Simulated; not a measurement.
# C₂H₆Cl₂Hf: a spread of methods and bases

How do the results and run time of C₂H₆Cl₂Hf respond when the settings are drawn wide?

Computed with an electronic-structure code, Gaussian basis. Level: the settings change from run to run.

### Step 1. The geometry

An earlier PBE0-D4 in a triple-zeta def2 set relaxation fixed the geometry. Hf takes a core potential in def2 sets; no spin-orbit term is included.

11 atoms, charge 0, spin multiplicity 1.

Atoms are counted from 1 here; the program's logs count them from 0.

Bond lengths: C1–Hf2 2.190 Å, C1–H6 1.097 Å, C1–H7 1.096 Å, C1–H8 1.097 Å, Hf2–C3 2.190 Å, Hf2–Cl4 2.344 Å, Hf2–Cl5 2.344 Å, C3–H9 1.097 Å, C3–H10 1.096 Å, C3–H11 1.097 Å. Angles: Hf2–C1–H6 110.8°, Hf2–C1–H7 112.2°, Hf2–C1–H8 110.8°, H6–C1–H7 107.6°, H6–C1–H8 107.7°, H7–C1–H8 107.6°, C1–Hf2–C3 103.6°, C1–Hf2–Cl4 108.6°, C1–Hf2–Cl5 108.6°, C3–Hf2–Cl4 108.6°, C3–Hf2–Cl5 108.7°, Cl4–Hf2–Cl5 117.8°, Hf2–C3–H9 110.8°, Hf2–C3–H10 112.2°, Hf2–C3–H11 110.8°, H9–C3–H10 107.6°, H9–C3–H11 107.7°, H10–C3–H11 107.6°.

### Step 2. revPBE/def2-mTZVP

File in.yaml:

```yaml
crystal:
  periodic: [false, false, false]
  atoms:
    - {symbol: C, position_ang: [-1.635447, 0.552451, 0.430386]}
    - {symbol: Hf, position_ang: [0.205876, 0.454970, -0.750538]}
    - {symbol: C, position_ang: [1.428858, -1.009416, 0.323905]}
    - {symbol: Cl, position_ang: [-0.307252, -0.409530, -2.867963]}
    - {symbol: Cl, position_ang: [1.270592, 2.540717, -0.649759]}
    - {symbol: H, position_ang: [-1.423058, 0.873895, 1.457330]}
    - {symbol: H, position_ang: [-2.361607, 1.255697, 0.006574]}
    - {symbol: H, position_ang: [-2.117612, -0.431411, 0.481271]}
    - {symbol: H, position_ang: [1.623574, -0.675795, 1.350502]}
    - {symbol: H, position_ang: [2.398300, -1.173365, -0.160590]}
    - {symbol: H, position_ang: [0.917775, -1.978213, 0.378862]}
basis:
  gaussian: {orbitals: def2-mTZVP}
hamiltonian: {xc: {name: revPBE}}
output: {forces: true}
```

On the command line:

```console
$ dft run in.yaml --threads 4 --pin off --events-out ev --progress --plain --max-ram 11315MiB
```

The log of the run (excerpt; [...] marks lines left out):

```text
Functional definition: revPBE
  name "revPBE"
  cite "Zhang & Yang, Phys. Rev. Lett. 80, 890 (1998) doi:10.1103/PhysRevLett.80.890"
  cite "Perdew, Burke & Ernzerhof, Phys. Rev. Lett. 77, 3865 (1996) doi:10.1103/PhysRevLett.77.3865"
[...]
1418 factors; their error is unknown
[...]
mean field -28525.42430391 eV, -1048.2900079415 hartree, gradient 4.5e-5 eV, S^2 0.000000; 0 other end points of the search recorded, 0 dependent functions left out
[...]
reference -28525.42436474 eV, -1048.2900101769 hartree; 32, 32 occupied and 104, 104 virtual orbitals, 1418 factors
Total energy: -28525.42436474 eV, -1048.2900101769 hartree
Atom 0 at    -1.635447     0.552451     0.430386 Å, force     0.100589     0.000107    -0.072989 eV/Å
Atom 1 at     0.205876     0.454970    -0.750538 Å, force    -0.030174    -0.064900     0.104062 eV/Å
Atom 2 at     1.428858    -1.009416     0.323905 Å, force    -0.060054     0.088613    -0.064604 eV/Å
Atom 3 at    -0.307252    -0.409530    -2.867963 Å, force    -0.109788    -0.183708    -0.451076 eV/Å
Atom 4 at     1.270592     2.540717    -0.649759 Å, force     0.228114     0.444575     0.021739 eV/Å
Atom 5 at    -1.423058     0.873895     1.457330 Å, force    -0.002189     0.076216     0.263911 eV/Å
Atom 6 at    -2.361607     1.255697     0.006574 Å, force    -0.212216     0.161104    -0.064091 eV/Å
Atom 7 at    -2.117612    -0.431411     0.481271 Å, force    -0.160055    -0.219535     0.043085 eV/Å
Atom 8 at     1.623574    -0.675795     1.350502 Å, force     0.078200     0.035442     0.260450 eV/Å
Atom 9 at     2.398300    -1.173365    -0.160590 Å, force     0.251543    -0.075655    -0.081078 eV/Å
Atom 10 at     0.917775    -1.978213     0.378862 Å, force    -0.083971    -0.262258     0.040590 eV/Å
Dipole moment:    -0.075396    -0.167150     0.276160 e Å
```

Run time: 0.7 s. Hardware: 4 threads of AMD EPYC 9R45, shared host.

Largest force 0.500 eV/Å, dipole 1.59 D.

### Step 3. B2GP-PLYP/def2-mTZVP

Edit in.yaml of step 2 so:

```diff
@@ -16,3 +16,3 @@
   gaussian: {orbitals: def2-mTZVP}
-hamiltonian: {xc: {name: revPBE}}
+hamiltonian: {xc: {name: B2GP-PLYP}}
 output: {forces: true}
```

Same command.

The log of the run (excerpt; [...] marks lines left out):

```text
Functional definition: B2GP-PLYP
  name "B2GP-PLYP"
  cite "Karton, Tarnopolsky, Lamère, Schatz & Martin, J. Phys. Chem. A 112, 12868 (2008) doi:10.1021/jp801805p"
  cite "Becke, Phys. Rev. A 38, 3098 (1988) doi:10.1103/PhysRevA.38.3098"
  cite "Lee, Yang & Parr, Phys. Rev. B 37, 785 (1988) doi:10.1103/PhysRevB.37.785"
[...]
1341 factors; integrals over basis functions are off by at most 1.1e-3 eV
[...]
mean field -28501.64681577 eV, -1047.4162013696 hartree, gradient 6.7e-6 eV, S^2 0.000000; 0 other end points of the search recorded, 0 dependent functions left out
12 core orbitals not correlated: weight in the atoms' cores, before any rotation towards them, 1.000 or more for the frozen orbitals, at most 0.000 for the correlated occupied ones
reference -28501.64696907 eV, -1047.4162070030 hartree; 20, 20 occupied and 104, 104 virtual orbitals, 1341 factors
[...]
Atom 1 at     0.205876     0.454970    -0.750538 Å, force    -0.036027    -0.077599     0.124823 eV/Å
Atom 2 at     1.428858    -1.009416     0.323905 Å, force     0.093865    -0.116038     0.098124 eV/Å
Atom 3 at    -0.307252    -0.409530    -2.867963 Å, force    -0.090713    -0.152300    -0.361608 eV/Å
Atom 4 at     1.270592     2.540717    -0.649759 Å, force     0.184304     0.358361     0.022881 eV/Å
Atom 5 at    -1.423058     0.873895     1.457330 Å, force    -0.082955    -0.042025    -0.110030 eV/Å
Atom 6 at    -2.361607     1.255697     0.006574 Å, force     0.050497    -0.094279     0.090512 eV/Å
Atom 7 at    -2.117612    -0.431411     0.481271 Å, force     0.013902     0.140735     0.027070 eV/Å
Atom 8 at     1.623574    -0.675795     1.350502 Å, force     0.008357    -0.089503    -0.113504 eV/Å
Atom 9 at     2.398300    -1.173365    -0.160590 Å, force    -0.099951    -0.017039     0.095429 eV/Å
Atom 10 at     0.917775    -1.978213     0.378862 Å, force     0.104836     0.090393     0.022930 eV/Å
Dipole moment:    -0.072449    -0.160704     0.265617 e Å
```

Wall time 2.6 s (4 threads of AMD EPYC 9R45, shared host); peak memory 0.52 GiB.

Largest force 0.404 eV/Å, dipole 1.53 D.

### Step 4. rPW86-PBE/x2c-TZVPPall

Options: charge -1, multiplicity 2, atoms shaken by 0.03 Å, D4 dispersion.

File in.yaml:

```yaml
crystal:
  periodic: [false, false, false]
  atoms:
    - {symbol: C, position_ang: [-1.604911, 0.564067, 0.409526]}
    - {symbol: Hf, position_ang: [0.165199, 0.475844, -0.776959]}
    - {symbol: C, position_ang: [1.414183, -0.992827, 0.302105]}
    - {symbol: Cl, position_ang: [-0.313368, -0.408967, -2.866605]}
    - {symbol: Cl, position_ang: [1.264310, 2.520686, -0.695615]}
    - {symbol: H, position_ang: [-1.445196, 0.850462, 1.522775]}
    - {symbol: H, position_ang: [-2.377797, 1.252985, 0.055064]}
    - {symbol: H, position_ang: [-2.072269, -0.454508, 0.496326]}
    - {symbol: H, position_ang: [1.675555, -0.641017, 1.384471]}
    - {symbol: H, position_ang: [2.416928, -1.207960, -0.218936]}
    - {symbol: H, position_ang: [0.868503, -1.977167, 0.355562]}
basis:
  gaussian: {orbitals: x2c-TZVPPall}
total_charge: -1
magnetization: {spin_polarized: true, initial_magnetization: 1}
hamiltonian: {xc: {name: rPW86-PBE}, dispersion: d4}
```

Launched as before.

The log of the run (excerpt; [...] marks lines left out):

```text
Functional definition: rPW86-PBE
  name "rPW86-PBE"
  cite "Murray, Lee & Langreth, J. Chem. Theory Comput. 5, 2754 (2009) doi:10.1021/ct900365q"
  cite "Perdew, Burke & Ernzerhof, Phys. Rev. Lett. 77, 3865 (1996) doi:10.1103/PhysRevLett.77.3865"
  parent pbe
[...]
2103 factors; their error is unknown
[...]
mean field -437765.79341115 eV, -16087.5961795475 hartree, gradient 9.1e-6 eV, S^2 0.751763; 10 other end points of the search recorded, 0 dependent functions left out
reference -437765.79358881 eV, -16087.5961860766 hartree; 63, 62 occupied and 264, 265 virtual orbitals, 2103 factors
Total energy: -437766.11488768 eV, -16087.6079935920 hartree
Relativity: scalar
```

Run time: 39 s. Hardware: 4 threads of AMD EPYC 9R45, shared host; peak memory 2.1 GiB.

⟨S²⟩ 0.752.

### Step 5. BHLYP/def2-SVP

This run has multiplicity 3, atoms shaken by 0.08 Å, D3(BJ) dispersion.

File in.yaml:

```yaml
crystal:
  periodic: [false, false, false]
  atoms:
    - {symbol: C, position_ang: [-1.607104, 0.591291, 0.371714]}
    - {symbol: Hf, position_ang: [0.296232, 0.387547, -0.715788]}
    - {symbol: C, position_ang: [1.546174, -0.982048, 0.386274]}
    - {symbol: Cl, position_ang: [-0.338015, -0.513541, -2.761737]}
    - {symbol: Cl, position_ang: [1.260241, 2.572334, -0.603125]}
    - {symbol: H, position_ang: [-1.299407, 0.901878, 1.430811]}
    - {symbol: H, position_ang: [-2.177681, 1.222383, 0.004665]}
    - {symbol: H, position_ang: [-2.188035, -0.394685, 0.530055]}
    - {symbol: H, position_ang: [1.737460, -0.841508, 1.338092]}
    - {symbol: H, position_ang: [2.322791, -1.249078, -0.015438]}
    - {symbol: H, position_ang: [0.886531, -1.989431, 0.380407]}
basis:
  gaussian: {orbitals: def2-SVP}
magnetization: {spin_polarized: true, initial_magnetization: 2}
hamiltonian: {xc: {name: BHLYP}, dispersion: d3bj}
```

Same command.

The log of the run:

```text
Functional definition: BHLYP
  name "BHLYP"
  cite "Becke, J. Chem. Phys. 98, 1372 (1993) doi:10.1063/1.464304"
  cite "Becke, Phys. Rev. A 38, 3098 (1988) doi:10.1103/PhysRevA.38.3098"
  cite "Lee, Yang & Parr, Phys. Rev. B 37, 785 (1988) doi:10.1103/PhysRevB.37.785"
  parameter a = 0.5
  exchange = (1 - a)*b88_x + a*exact_x
  correlation = lyp_c
1242 factors; integrals over basis functions are off by at most 1.0e-3 eV
mean field evaluation 1: about -28495.9010 eV, gradient 4.4e1 eV
mean field evaluation 2: about -28491.4531 eV, gradient 5.4e1 eV
mean field evaluation 4: about -28507.8810 eV, gradient 2.8e0 eV
mean field evaluation 8: about -28507.9915 eV, gradient 6.0e-1 eV
mean field evaluation 16: about -28508.0180 eV, gradient 2.6e-2 eV
mean field evaluation 32: about -28508.0184 eV, gradient 1.2e-4 eV
mean field -28508.01836145 eV, -1047.6503513544 hartree, gradient 1.5e-5 eV, S^2 2.007860; 6 other end points of the search recorded, 0 dependent functions left out
reference -28508.01860133 eV, -1047.6503601698 hartree; 33, 31 occupied and 93, 95 virtual orbitals, 1242 factors
Total energy: -28508.47019365 eV, -1047.6669558814 hartree
```

Run time: 2.8 s. Hardware: 4 threads of AMD EPYC 9R45, shared host; peak memory 0.47 GiB.

⟨S²⟩ 2.008.

### Step 6. CAM-B3LYP/def2-TZVPP

Set apart from the defaults: multiplicity 3, D3(BJ) dispersion, high accuracy.

File in.yaml:

```yaml
crystal:
  periodic: [false, false, false]
  atoms:
    - {symbol: C, position_ang: [-1.635447, 0.552451, 0.430386]}
    - {symbol: Hf, position_ang: [0.205876, 0.454970, -0.750538]}
    - {symbol: C, position_ang: [1.428858, -1.009416, 0.323905]}
    - {symbol: Cl, position_ang: [-0.307252, -0.409530, -2.867963]}
    - {symbol: Cl, position_ang: [1.270592, 2.540717, -0.649759]}
    - {symbol: H, position_ang: [-1.423058, 0.873895, 1.457330]}
    - {symbol: H, position_ang: [-2.361607, 1.255697, 0.006574]}
    - {symbol: H, position_ang: [-2.117612, -0.431411, 0.481271]}
    - {symbol: H, position_ang: [1.623574, -0.675795, 1.350502]}
    - {symbol: H, position_ang: [2.398300, -1.173365, -0.160590]}
    - {symbol: H, position_ang: [0.917775, -1.978213, 0.378862]}
basis:
  gaussian: {orbitals: def2-TZVPP}
magnetization: {spin_polarized: true, initial_magnetization: 2}
hamiltonian: {xc: {name: CAM-B3LYP}, dispersion: d3bj}
accuracy: high
output: {forces: true}
```

Launched as before.

The log of the run:

```text
Functional definition: CAM-B3LYP
  name "CAM-B3LYP"
  cite "Yanai, Tew & Handy, Chem. Phys. Lett. 393, 51 (2004) doi:10.1016/j.cplett.2004.06.011"
  cite "Iikura, Tsuneda, Yanai & Hirao, J. Chem. Phys. 115, 3540 (2001) doi:10.1063/1.1383587"
  cite "Becke, Phys. Rev. A 38, 3098 (1988) doi:10.1103/PhysRevA.38.3098"
  cite "Lee, Yang & Parr, Phys. Rev. B 37, 785 (1988) doi:10.1103/PhysRevB.37.785"
  cite "Vosko, Wilk & Nusair, Can. J. Phys. 58, 1200 (1980) doi:10.1139/p80-159"
  parameter alpha = 0.19
  parameter beta = 0.46
  parameter omega = 0.33/bohr
  parameter ac = 0.81
  # Exact exchange under (alpha + beta erf(omega r))/r, Becke's under what is left of 1/r.
  exchange = (1 - alpha - beta)*b88_x + beta*b88_x_sr(omega) + alpha*exact_x + beta*exact_x_lr(omega)
  correlation = (1 - ac)*vwn5_c + ac*lyp_c
4893 factors; integrals over basis functions are off by at most 1.1e-6 eV
721 factors; integrals over basis functions are off by at most 1.1e-7 eV
mean field evaluation 1: about -28509.8588 eV, gradient 5.0e1 eV
mean field evaluation 2: about -28500.7056 eV, gradient 6.5e1 eV
mean field evaluation 4: about -28523.7773 eV, gradient 3.2e0 eV
mean field evaluation 8: about -28523.9446 eV, gradient 5.2e-1 eV
mean field evaluation 16: about -28523.9486 eV, gradient 9.3e-3 eV
mean field evaluation 32: about -28523.9486 eV, gradient 1.4e-4 eV
mean field evaluation 64: about -28523.9486 eV, gradient 1.3e-7 eV
mean field -28523.94856657 eV, -1048.2357755947 hartree, gradient 1.0e-7 eV, S^2 2.009434; 6 other end points of the search recorded, 0 dependent functions left out
the calculation of the forces begins
reference -28523.94859056 eV, -1048.2357764763 hartree; 33, 31 occupied and 253, 255 virtual orbitals, 4893 factors
Total energy: -28524.21097487 eV, -1048.2454189218 hartree
Atom 0 at    -1.635447     0.552451     0.430386 Å, force    -2.747167     0.209836     1.675415 eV/Å
Atom 1 at     0.205876     0.454970    -0.750538 Å, force     0.461228     1.017991    -1.670718 eV/Å
Atom 2 at     1.428858    -1.009416     0.323905 Å, force     1.871285    -2.142085     1.513214 eV/Å
Atom 3 at    -0.307252    -0.409530    -2.867963 Å, force    -0.207988    -0.381658    -0.410831 eV/Å
Atom 4 at     1.270592     2.540717    -0.649759 Å, force     0.254216     0.483769     0.239383 eV/Å
Atom 5 at    -1.423058     0.873895     1.457330 Å, force     0.386843    -0.031544    -0.233324 eV/Å
Atom 6 at    -2.361607     1.255697     0.006574 Å, force     0.237962     0.049535    -0.235191 eV/Å
Atom 7 at    -2.117612    -0.431411     0.481271 Å, force     0.386598    -0.031390    -0.233309 eV/Å
Atom 8 at     1.623574    -0.675795     1.350502 Å, force    -0.266157     0.301869    -0.212190 eV/Å
Atom 9 at     2.398300    -1.173365    -0.160590 Å, force    -0.111605     0.227744    -0.223135 eV/Å
Atom 10 at     0.917775    -1.978213     0.378862 Å, force    -0.265214     0.295932    -0.209315 eV/Å
Dipole moment:    -0.191642    -0.423333     0.699857 e Å
```

It took 37 s on 4 threads of AMD EPYC 9R45, shared host; peak memory 3.5 GiB.

Largest force 3.225 eV/Å, dipole 4.04 D, ⟨S²⟩ 2.009.

### Step 7. r2SCANh/def2-SVP

Options: multiplicity 3.

Edit in.yaml of step 6 so:

```diff
@@ -15,6 +15,4 @@
 basis:
-  gaussian: {orbitals: def2-TZVPP}
+  gaussian: {orbitals: def2-SVP}
 magnetization: {spin_polarized: true, initial_magnetization: 2}
-hamiltonian: {xc: {name: CAM-B3LYP}, dispersion: d3bj}
-accuracy: high
-output: {forces: true}
+hamiltonian: {xc: {name: r2SCANh}}
```

Same command.

The log of the run (excerpt; [...] marks lines left out):

```text
Functional definition: r2SCANh
  name "r2SCANh"
  cite "Bursch, Neugebauer, Ehlert & Grimme, J. Chem. Phys. 156, 134105 (2022) doi:10.1063/5.0086040"
  cite "Furness, Kaplan, Ning, Perdew & Sun, J. Phys. Chem. Lett. 11, 8208 (2020) doi:10.1021/acs.jpclett.0c02405"
  cite "Furness, Kaplan, Ning, Perdew & Sun, J. Phys. Chem. Lett. 11, 9248 (2020) doi:10.1021/acs.jpclett.0c03077"
  parent r2scan
[...]
1246 factors; integrals over basis functions are off by at most 1.4e-3 eV
[...]
mean field -28511.70872406 eV, -1047.7859696789 hartree, gradient 3.4e-6 eV, S^2 2.005804; 9 other end points of the search recorded, 0 dependent functions left out
reference -28511.70876052 eV, -1047.7859710187 hartree; 33, 31 occupied and 93, 95 virtual orbitals, 1246 factors
Total energy: -28511.70876052 eV, -1047.7859710187 hartree
```

It took 11 s on 4 threads of AMD EPYC 9R45, shared host; peak memory 0.66 GiB.

⟨S²⟩ 2.006.

[end of part 1 of 2]
